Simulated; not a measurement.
**ZrGa3: stress in a strained cell**

Aim: deform ZrGa3 (equal xx and yy strain of -2 %) and compute stress, forces and field gradients with LAPW, PAW and all-electron datasets made for the crystal.

Program: an electronic-structure code. Level of theory: DFT LDA, scalar-relativistic. These are calculated values, not measurements.

### 1 The system as given

It takes space group I4/mmm (No. 139, tetragonal). Conventional cell: a = 3.971 Å, b = 3.971 Å, c = 8.729 Å, α = 90.00°, β = 90.00°, γ = 90.00°. Zr (site symmetry 4/mmm) is surrounded by 12 Ga at 2.81 to 2.95 Å. Ga (site symmetry 4/mmm) is surrounded by 4 Zr at 2.81 Å and 8 Ga at 2.95 Å. Ga (site symmetry -4m2) is surrounded by 8 Ga at 2.81 to 2.95 Å and 4 Zr at 2.95 Å.

Coordinates:

```
Zr Ga
1.0
    -1.98550    1.98550    4.36450
     1.98550   -1.98550    4.36450
     1.98550    1.98550   -4.36450
Zr Ga
1 3
Direct
  0.00000 0.00000 0.00000
  0.50000 0.50000 0.00000
  0.75000 0.25000 0.50000
  0.25000 0.75000 0.50000
```

Atoms are numbered in the order of the input: Zr1, Ga2, Ga3, Ga4.

### 2 After the deformation

Space group I4/mmm before, I4/mmm after.

### 3 All-electron LAPW

input.yaml reads:

```yaml
crystal:
  lattice:
    - [-1.94579, 1.94579, 4.3645]
    - [1.94579, -1.94579, 4.3645]
    - [1.94579, 1.94579, -4.3645]
  atoms:
    - { symbol: Zr, position: [0.0, 0.0, 0.0] }
    - { symbol: Ga, position: [0.5, 0.5, 0.0] }
    - { symbol: Ga, position: [0.75, 0.25, 0.5] }
    - { symbol: Ga, position: [0.25, 0.75, 0.5] }
kpoints:
  mp_grid: { grid: [12, 12, 12] }
  band_path:
    path:
      - [0.0, 0.0, 0.0]
      - [0.0, 0.0, 0.5]
      - [0.25, 0.25, 0.25]
      - [0.0, 0.5, 0.0]
      - [0.0, 0.0, 0.0]
      - [0.5, 0.5, -0.5]
      - [0.2996893078, 0.7003106922, -0.2996893078]
      - [-0.2996893078, 0.2996893078, 0.2996893078]
      - [0.0, 0.0, 0.0]
    npoints: 5
scf:
  occupations: { method: fermi_dirac, width: 0.03 }
hamiltonian:
  xc: lda
  pseudopotentials: { kind: all_electron, lapw: { basis_error: 0.001 } }
output:
  forces: true
  stress: true
  eigenvalues: true
```

On the command line:

```bash
$ dft run input.yaml --threads 1 --pin off --max-ram 4096MiB --backend cpu --events-out ev --progress --plain --runs-dir out
```

What it wrote:

```text
LAPW: plane waves up to 7.965 Å⁻¹, error target 1.0e-3 eV per atom; small_component_spin mean_spin; Ga in spheres of 1.376 Å, 21 of its electrons in bands, Dirac shells []; Zr in spheres of 1.376 Å, 28 of its electrons in bands, Dirac shells []
Engine: dft
Pseudopotentials: kind: all_electron
Pseudopotential: Zr, LAPW, valence charge 28, Koelling and Harmon's equation, gaussian nucleus
Pseudopotential: Ga, LAPW, valence charge 21, Koelling and Harmon's equation, gaussian nucleus
Functional definition: SPW92
  exchange = slater_x
  correlation = pw_c
Crystal: 4 atoms, lattice volume = 66.098 Å³
Basis set: ecut = 241.73690500221838 eV, 559 PW (Γ), FFT grids on a1+a3, a2+a3, a3, exchange–correlation at level 2
Bands: 55, of which v1, the nominal top of the filled ones, is band 46 counted from 1 (45 counted from 0)
Symmetry: 16 space group operations
Space group: I4/mmm (ITA 139), of the structure as read, at distance tolerance 4.0e-5 Å
k-points: 163 of 1728
Non-local potential: Zr, projectors of the file, none
Non-local potential: Ga, projectors of the file, none
Initial density: superposition of atomic densities (chi_scale 0.1, normalization cell, long waves kept (reshape's long-wave potential 0.00 eV rms))
Initial wavefunctions: plane waves of lowest kinetic energy (no species holds an atomic orbital)
Functional: x = slater, c = lda
iter 1 solved again at ethr=4.07e-4 eV; its pass at ethr=1.00e-1 eV (dr2=3.70e-1 eV) is discarded
SCF iter   1: F=—  HF=-256295.209048 eV  |F-HF|=—  |Δ(HF+E_count)|=         —  Δρ=1.84e-2  dr2=3.71e-1  ethr=4.07e-4  ⟨swp⟩=2.3  Hψ=56081  notcnv=0
preconditioner: auto → Kerker (q_TF=auto, 2.878 Å⁻¹)  [metal: Δε(μ)=0.021 eV  Ē_g=17.258 eV  σ=0.030 eV  W_gap=0.17  n_scr=30 (ndim 8)  ℏωp=32.0 eV  f_vac=0.000  D(μ)=1.03/eV (n_scr^D=2)]
SCF iter   2: F=—  HF=-256294.871041 eV  |F-HF|=—  |Δ(HF+E_count)|=   3.38e-1  Δρ=1.03e-2  dr2=9.15e-2  ethr=4.07e-4  ⟨swp⟩=2.1  Hψ=27407  notcnv=0
SCF iter   3: F=—  HF=-256294.797767 eV  |F-HF|=—  |Δ(HF+E_count)|=   7.33e-2  Δρ=8.08e-3  dr2=6.78e-2  ethr=1.01e-4  ⟨swp⟩=2.0  Hψ=26138  notcnv=0
SCF iter   4: F=—  HF=-256294.778056 eV  |F-HF|=—  |Δ(HF+E_count)|=         —  Δρ=4.76e-3  dr2=2.34e-2  ethr=7.45e-5  ⟨swp⟩=2.0  Hψ=27036  notcnv=0
the basis was enlarged: its passes take 207.8 KiB over the memory plan, 1 of 1 planned eigensolver slots
SCF iter   5: F=—  HF=-256294.770970 eV  |F-HF|=—  |Δ(HF+E_count)|=   7.09e-3  Δρ=1.36e-3  dr2=2.85e-3  ethr=2.57e-5  ⟨swp⟩=2.0  Hψ=26445  notcnv=0
iter 6 solved again at ethr=2.22e-7 eV; its pass at ethr=3.13e-6 eV (dr2=2.02e-4 eV) is discarded
SCF iter   6: F=—  HF=-256294.769936 eV  |F-HF|=—  |Δ(HF+E_count)|=   1.03e-3  Δρ=4.21e-4  dr2=2.02e-4  ethr=2.22e-7  ⟨swp⟩=2.0  Hψ=44047  notcnv=0
SCF iter   7: F=—  HF=-256294.769879 eV  |F-HF|=—  |Δ(HF+E_count)|=   5.76e-5  Δρ=1.47e-4  dr2=1.58e-5  ethr=2.22e-7  ⟨swp⟩=2.2  Hψ=25881  notcnv=0
SCF iter   8: F=—  HF=-256294.769881 eV  |F-HF|=—  |Δ(HF+E_count)|=   2.28e-6  Δρ=6.84e-5  dr2=5.01e-6  ethr=1.74e-8  ⟨swp⟩=2.0  Hψ=25850  notcnv=0
SCF iter   9: F=—  HF=-256294.769876 eV  |F-HF|=—  |Δ(HF+E_count)|=   5.23e-6  Δρ=3.24e-5  dr2=1.33e-6  ethr=5.51e-9  ⟨swp⟩=2.0  Hψ=25850  notcnv=0
SCF iter  10: F=—  HF=-256294.769875 eV  |F-HF|=—  |Δ(HF+E_count)|=   2.33e-7  Δρ=1.49e-5  dr2=2.62e-7  ethr=1.46e-9  ⟨swp⟩=2.0  Hψ=25850  notcnv=0
SCF iter  11: F=-256294.769875 eV  HF=-256294.769875 eV  |F-HF|=5.76e-9  |Δ(HF+E_count)|=   4.23e-8  Δρ=4.78e-6  dr2=1.94e-8  ethr=2.88e-10  ⟨swp⟩=2.0  Hψ=25850  notcnv=0
SCF 1 converged in 11 iterations: F = -256294.769875 eV  dr2 = 1.94e-8
NSCF: frozen V_eff on 41 k-points
SCF converged after 11 iterations
Free energy (F): -256294.769875 eV
Harris-Foulkes:  -256294.769875 eV  (|F-HF|=5.76e-9)
Internal energy: -256294.766535 eV  (E = F + TS)
E sigma→0 (E₀):  -256294.768205 eV
Entropy (-TS):   -0.003340 eV (-0.835 meV/atom)
Fermi energy:    15.547147 eV
--- Per-component energies (eV) ---
  E_band       = -5420.443016
  E_kinetic    = 262535.164290
  E_xc         = -8954.265599
  E_electrostatic = -509875.665226  (all electrons and nuclei)
  E_smearing   = -0.003340  (= −TS)
  E_closure    = 0.000000  (closes the sum)
  E_atoms      = -256273.752894  (free atoms, spherical and without spin; not in F)
  Σ components = -256294.769875   (vs F -256294.769875, Δ=0.00e0)
  Basis errors (estimates in eV, not in F): energy 2.3e-4 per atom: plane waves 2.0e-4 (1.1e-4 summed), levels above the bands 4.7e-120, relativity 3.0e-9, radial functions 2.7e-5, core shells 1.1e-6; eigenvalues (radial functions only) 1.9e-6; not estimated: angular momenta, meshes, grids; target (lapw.basis_error) 1.0e-3; muffin-tin radii Ga 1.376 Å, Zr 1.376 Å
--- Forces (eV/Å), atoms counted from 1 ---
  atom   1  Zr    -0.00000000     0.00000000    -0.00000000
  atom   2  Ga     0.00000000    -0.00000000    -0.00000000
  atom   3  Ga     0.00000000     0.00000000     0.00000000
  atom   4  Ga    -0.00000000     0.00000000    -0.00000000
  max |Σ_I F_I| component: 1.73e-18 eV/Å
--- Stress (GPa, compression-positive) ---
       -3.575592       0.000000       0.000000
        0.000000      -3.575592       0.000000
        0.000000       0.000000       3.473429
  P = ⅓ Tr σ = -1.2259 GPa (-12.259 kbar)
--- Band table (eV; the first three rows and the last of 163) ---
  k-point 0: bands = ["-295.1523", "-295.1523", "-295.1463", "-152.9678", "-152.9587", "-152.9587", "-152.9562", "-152.9543", "-126.9975", "-126.9498", "-126.9490", "-78.2514", "-78.2036", "-78.2036", "-78.1810", "-78.1810", "-78.1750", "-78.1750", "-78.1520", "-78.1511", "-32.7589", "-10.9228", "-10.9228", "-10.8803", "0.6539", "0.7652", "0.7838", "0.8707", "0.8707", "0.8920", "0.9022", "0.9143", "0.9143", "0.9612", "1.1087", "1.1150", "1.1150", "1.1451", "1.2819", "4.6143", "11.3812", "13.0143", "13.9019", "13.9835", "13.9835", "15.1903", "17.3665", "17.7408", "17.7408", "19.7973", "20.4011", "20.8757", "20.8757", "22.2487", "24.3845"]
  k-point 1: bands = ["-295.1523", "-295.1523", "-295.1463", "-152.9678", "-152.9587", "-152.9587", "-152.9562", "-152.9543", "-126.9975", "-126.9498", "-126.9490", "-78.2514", "-78.2036", "-78.2036", "-78.1810", "-78.1806", "-78.1755", "-78.1750", "-78.1520", "-78.1512", "-32.7583", "-10.9319", "-10.9288", "-10.8794", "0.6709", "0.7766", "0.7949", "0.8688", "0.8735", "0.8934", "0.8952", "0.9116", "0.9388", "0.9691", "1.0971", "1.1035", "1.1192", "1.1361", "1.2605", "4.7695", "11.4947", "12.7238", "13.0313", "13.7888", "14.3111", "15.9732", "16.3614", "17.9956", "18.5297", "19.1775", "20.4628", "20.9359", "21.7999", "22.8864", "23.4372"]
  k-point 2: bands = ["-295.1523", "-295.1523", "-295.1463", "-152.9678", "-152.9587", "-152.9587", "-152.9562", "-152.9543", "-126.9975", "-126.9497", "-126.9491", "-78.2514", "-78.2036", "-78.2036", "-78.1811", "-78.1794", "-78.1766", "-78.1749", "-78.1519", "-78.1512", "-32.7565", "-10.9547", "-10.9450", "-10.8768", "0.7074", "0.8084", "0.8205", "0.8631", "0.8845", "0.8850", "0.8990", "0.9252", "0.9822", "0.9834", "1.0726", "1.0738", "1.1071", "1.1119", "1.2177", "5.2268", "11.7465", "11.9087", "12.3172", "13.5596", "14.5003", "14.7247", "18.0241", "18.5378", "18.6457", "18.9753", "19.8090", "21.2246", "21.7823", "23.1828", "23.3339"]
  k-point 162: bands = ["-295.1523", "-295.1523", "-295.1463", "-152.9678", "-152.9587", "-152.9587", "-152.9562", "-152.9543", "-126.9975", "-126.9498", "-126.9490", "-78.2514", "-78.2037", "-78.2037", "-78.1809", "-78.1809", "-78.1751", "-78.1751", "-78.1520", "-78.1511", "-32.7585", "-10.9230", "-10.9230", "-10.8986", "0.6776", "0.6954", "0.7226", "0.7226", "0.8200", "0.8643", "0.8692", "0.9515", "1.0734", "1.0734", "1.1003", "1.1003", "1.1427", "1.1744", "1.2819", "6.3659", "7.2138", "12.7558", "14.5283", "14.5283", "15.5669", "16.9176", "16.9176", "17.4231", "19.2574", "20.4189", "20.5955", "20.8561", "20.8561", "21.1921", "23.2515"]
```

Run time: 84 s. Hardware: 1 thread of Intel Xeon 6975P-C (Granite Rapids), shared host; peak memory 1.2 GiB.

Read from it: pressure -1.23 GPa; no gap.

### 4 PAW with frozen cores

input.yaml reads:

```yaml
crystal:
  lattice:
    - [-1.94579, 1.94579, 4.3645]
    - [1.94579, -1.94579, 4.3645]
    - [1.94579, 1.94579, -4.3645]
  atoms:
    - { symbol: Zr, position: [0.0, 0.0, 0.0] }
    - { symbol: Ga, position: [0.5, 0.5, 0.0] }
    - { symbol: Ga, position: [0.75, 0.25, 0.5] }
    - { symbol: Ga, position: [0.25, 0.75, 0.5] }
kpoints:
  mp_grid: { grid: [12, 12, 12] }
scf:
  occupations: { method: fermi_dirac, width: 0.03 }
hamiltonian:
  xc: lda
  pseudopotentials: { kind: paw }
output:
  forces: true
  stress: true
  eigenvalues: true
  efg: { contact_densities: true }
```

On the command line:

```bash
$ dft run input.yaml --threads 1 --pin off --max-ram 4096MiB --backend cpu --events-out ev --progress --plain --runs-dir out
```

What it wrote:

```text
Zr: output.efg is read without spin–orbit coupling, which moves field gradients at and beside such atoms by some per cent and up to a factor of two; PAW files take it under magnetization.noncollinear and magnetization.spin_orbit
[... 1 set-up line as earlier in the session ...]
Pseudopotentials: kind: paw
Pseudopotential: Zr, paw, valence charge 12, recommended cutoff 420 eV (normal)
Pseudopotential: Ga, paw, valence charge 13, recommended cutoff 420 eV (normal)
[... 3 set-up lines as earlier in the session ...]
Crystal: 4 atoms, lattice volume = 66.098 Å³
Basis set: ecut = 420 eV, 1315 PW (Γ)
Bands: 31, of which v1, the nominal top of the filled ones, is band 26 counted from 1 (25 counted from 0)
[... 2 set-up lines as earlier in the session ...]
k-points: 163 of 1728
Non-local potential: Zr, projectors of the file, l = 0: 3, l = 1: 2, l = 2: 2, l = 3: 2
Non-local potential: Ga, projectors of the file, l = 0: 2, l = 1: 2, l = 2: 3, l = 3: 1
PAW form: soft (Blöchl's): semilocal exchange-correlation on the pseudo side does not see the compensation charge
PAW frozen core: Zr, regenerated for the run's functional, and the local potential with it (the file was generated under x = pbe(κ = 0.804, μ = 0.2195149727645171), c = pbe(β = 0.06672455060314922))
PAW frozen core: Ga, regenerated for the run's functional, and the local potential with it (the file was generated under x = pbe(κ = 0.804, μ = 0.2195149727645171), c = pbe(β = 0.06672455060314922))
PAW one-centre angular grid: Zr, 590 points (default); XC on 64 Gauss nodes
PAW one-centre angular grid: Ga, 590 points (default); XC on 64 Gauss nodes
Initial density: superposition of atomic densities (neutral atoms: chi_scale 0, normalization atom), corrected by the library's trained network
Initial wavefunctions: pseudopotential atomic-orbital guess
[... 1 set-up line as earlier in the session ...]
SCF iter   1: F=—  HF=-15200.549774 eV  |F-HF|=—  |Δ(HF+E_count)|=         —  Δρ=7.09e-3  dr2=1.96e-2  ethr=1.77e-3  ⟨swp⟩=5.9  Hψ=21029  notcnv=0
preconditioner: auto → Kerker (q_TF=auto, 2.613 Å⁻¹)  [metal: Δε(μ)=0.012 eV  Ē_g=16.212 eV  σ=0.030 eV  W_gap=0.10  n_scr=14 (ndim 8)  ℏωp=32.0 eV  f_vac=0.000  D(μ)=1.12/eV (n_scr^D=2)]
SCF iter   2: F=—  HF=-15200.545278 eV  |F-HF|=—  |Δ(HF+E_count)|=   4.50e-3  Δρ=3.36e-3  dr2=5.32e-3  ethr=3.84e-5  ⟨swp⟩=3.0  Hψ=10629  notcnv=0  defer=170
SCF iter   3: F=—  HF=-15200.544204 eV  |F-HF|=—  |Δ(HF+E_count)|=   1.07e-3  Δρ=1.21e-3  dr2=5.04e-4  ethr=1.04e-5  ⟨swp⟩=3.0  Hψ=9036  notcnv=0  defer=170
SCF iter   4: F=—  HF=-15200.543909 eV  |F-HF|=—  |Δ(HF+E_count)|=   2.95e-4  Δρ=3.81e-4  dr2=1.39e-4  ethr=9.88e-7  ⟨swp⟩=2.0  Hψ=7325  notcnv=0  defer=170
SCF iter   5: F=—  HF=-15200.543869 eV  |F-HF|=—  |Δ(HF+E_count)|=   3.99e-5  Δρ=7.39e-5  dr2=6.43e-6  ethr=2.73e-7  ⟨swp⟩=2.9  Hψ=8934  notcnv=0  defer=170
SCF iter   6: F=—  HF=-15200.543866 eV  |F-HF|=—  |Δ(HF+E_count)|=   2.31e-6  Δρ=1.90e-5  dr2=2.73e-7  ethr=1.26e-8  ⟨swp⟩=2.2  Hψ=8135  notcnv=0  defer=170
SCF iter   7: F=—  HF=-15200.543866 eV  |F-HF|=—  |Δ(HF+E_count)|=   7.96e-9  Δρ=1.41e-5  dr2=9.57e-8  ethr=1.96e-10  ⟨swp⟩=7.7  Hψ=21243  notcnv=0
SCF iter   8: F=-15200.543866 eV  HF=-15200.543866 eV  |F-HF|=1.54e-9  |Δ(HF+E_count)|=   1.23e-7  Δρ=3.42e-6  dr2=5.81e-9  ethr=1.88e-10  ⟨swp⟩=4.2  Hψ=17641  notcnv=0
SCF 1 converged in 8 iterations: F = -15200.543866 eV  dr2 = 5.81e-9
SCF converged after 8 iterations
Free energy (F): -15200.543866 eV
Harris-Foulkes:  -15200.543866 eV  (|F-HF|=1.54e-9)
Internal energy: -15200.540523 eV  (E = F + TS)
E sigma→0 (E₀):  -15200.542195 eV
Entropy (-TS):   -0.003343 eV (-0.836 meV/atom)
Fermi energy:    13.156289 eV
--- Per-component energies (eV) ---
  E_band       = -73.263721
  E_kinetic    = 687.779559
  E_local      = -5545.965298  (includes V_loc(G=0)·N_el)
  E_nonlocal   = 1358.636225
  E_hartree    = 2556.622018
  E_xc         = -372.009854
  E_vxc        = -372.808916  (∫ρ·V_xc dr)
  E_paw        = -8581.236968  (= ΣΔE_a)
  E_vpaw       = -1314.150002  (= ΣTr[D̂ρ^β])
  E_aug_tail   = -0.000345  (compensation charges beyond the density's cutoff)
  E_ewald      = -5309.921701
  E_core_change = 5.555841  (= ΣΔE_core)
  E_smearing   = -0.003343  (= −TS)
  E_closure    = -0.000000  (closes the sum)
  Σ components = -15200.543866   (vs F -15200.543866, Δ=0.00e0)
--- Forces (eV/Å), atoms counted from 1 ---
  atom   1  Zr    -0.00000000     0.00000000    -0.00000000
  atom   2  Ga     0.00000000    -0.00000000    -0.00000000
  atom   3  Ga     0.00000000    -0.00000000     0.00000000
  atom   4  Ga    -0.00000000     0.00000000    -0.00000000
  max |Σ_I F_I| component: 1.39e-17 eV/Å
--- Stress (GPa, compression-positive) ---
       -3.621437       0.000000       0.000000
        0.000000      -3.621437      -0.000000
        0.000000      -0.000000       3.428453
  P = ⅓ Tr σ = -1.2715 GPa (-12.715 kbar)
--- PAW observables at the nuclei: V_zz in 10²¹ V/m², potentials from the cell's mean, atoms counted from 1 ---
  atom   1  Zr V_zz =    -3.856836   η = 0.0000   by run symmetry: allowed
            electrostatic potential = -5928.811966 V   contact ρ = 488364.944777 e/Å³
  atom   2  Ga V_zz =   +10.480781   η = 0.0000   by run symmetry: allowed
            electrostatic potential = -4137.460079 V   contact ρ = 186488.538364 e/Å³
  atom   3  Ga V_zz =    -4.737232   η = 0.0000   by run symmetry: allowed
            electrostatic potential = -4137.421946 V   contact ρ = 186474.412904 e/Å³
  atom   4  Ga V_zz =    -4.737232   η = 0.0000   by run symmetry: allowed
            electrostatic potential = -4137.421946 V   contact ρ = 186474.412904 e/Å³
--- Band table (eV; the first three rows and the last of 163) ---
  k-point 0: bands = ["-35.1558", "-13.3183", "-13.3183", "-13.2751", "-1.7547", "-1.6415", "-1.6255", "-1.5359", "-1.5359", "-1.5118", "-1.5008", "-1.4932", "-1.4932", "-1.4462", "-1.2984", "-1.2927", "-1.2927", "-1.2650", "-1.1285", "2.2270", "8.9935", "10.6227", "11.5110", "11.5922", "11.5922", "12.8047", "14.9747", "15.3502", "15.3502", "17.4039", "18.0115"]
  k-point 1: bands = ["-35.1552", "-13.3273", "-13.3243", "-13.2741", "-1.7376", "-1.6302", "-1.6143", "-1.5377", "-1.5332", "-1.5116", "-1.5091", "-1.4947", "-1.4673", "-1.4384", "-1.3103", "-1.3042", "-1.2884", "-1.2740", "-1.1498", "2.3821", "9.1070", "10.3321", "10.6419", "11.3978", "11.9198", "13.5824", "13.9738", "15.6048", "16.1385", "16.7848", "18.0723"]
  k-point 2: bands = ["-35.1534", "-13.3499", "-13.3405", "-13.2715", "-1.7009", "-1.5990", "-1.5882", "-1.5434", "-1.5223", "-1.5215", "-1.5054", "-1.4799", "-1.4241", "-1.4241", "-1.3351", "-1.3336", "-1.3009", "-1.2982", "-1.1920", "2.8390", "9.3590", "9.5199", "9.9253", "11.1686", "12.1095", "12.3334", "15.6356", "16.1467", "16.2536", "16.5842", "17.4185"]
  k-point 162: bands = ["-35.1555", "-13.3185", "-13.3185", "-13.2932", "-1.7316", "-1.7131", "-1.6840", "-1.6840", "-1.5835", "-1.5423", "-1.5339", "-1.4567", "-1.3345", "-1.3345", "-1.3071", "-1.3071", "-1.2675", "-1.2319", "-1.1285", "3.9776", "4.8247", "10.3669", "12.1371", "12.1371", "13.1761", "14.5262", "14.5262", "15.0315", "16.8695", "18.0296", "18.2033"]
```

Wall time 11 s (1 thread of Intel Xeon 6975P-C (Granite Rapids), shared host); peak memory 0.62 GiB.

In short: pressure -1.27 GPa; no gap; Vzz Zr1 -3.86 (η = 0.00), Ga2 10.48 (η = 0.00), Ga3 -4.74 (η = 0.00) (10²¹ V/m²).

(Continued in part 2 of 2.)
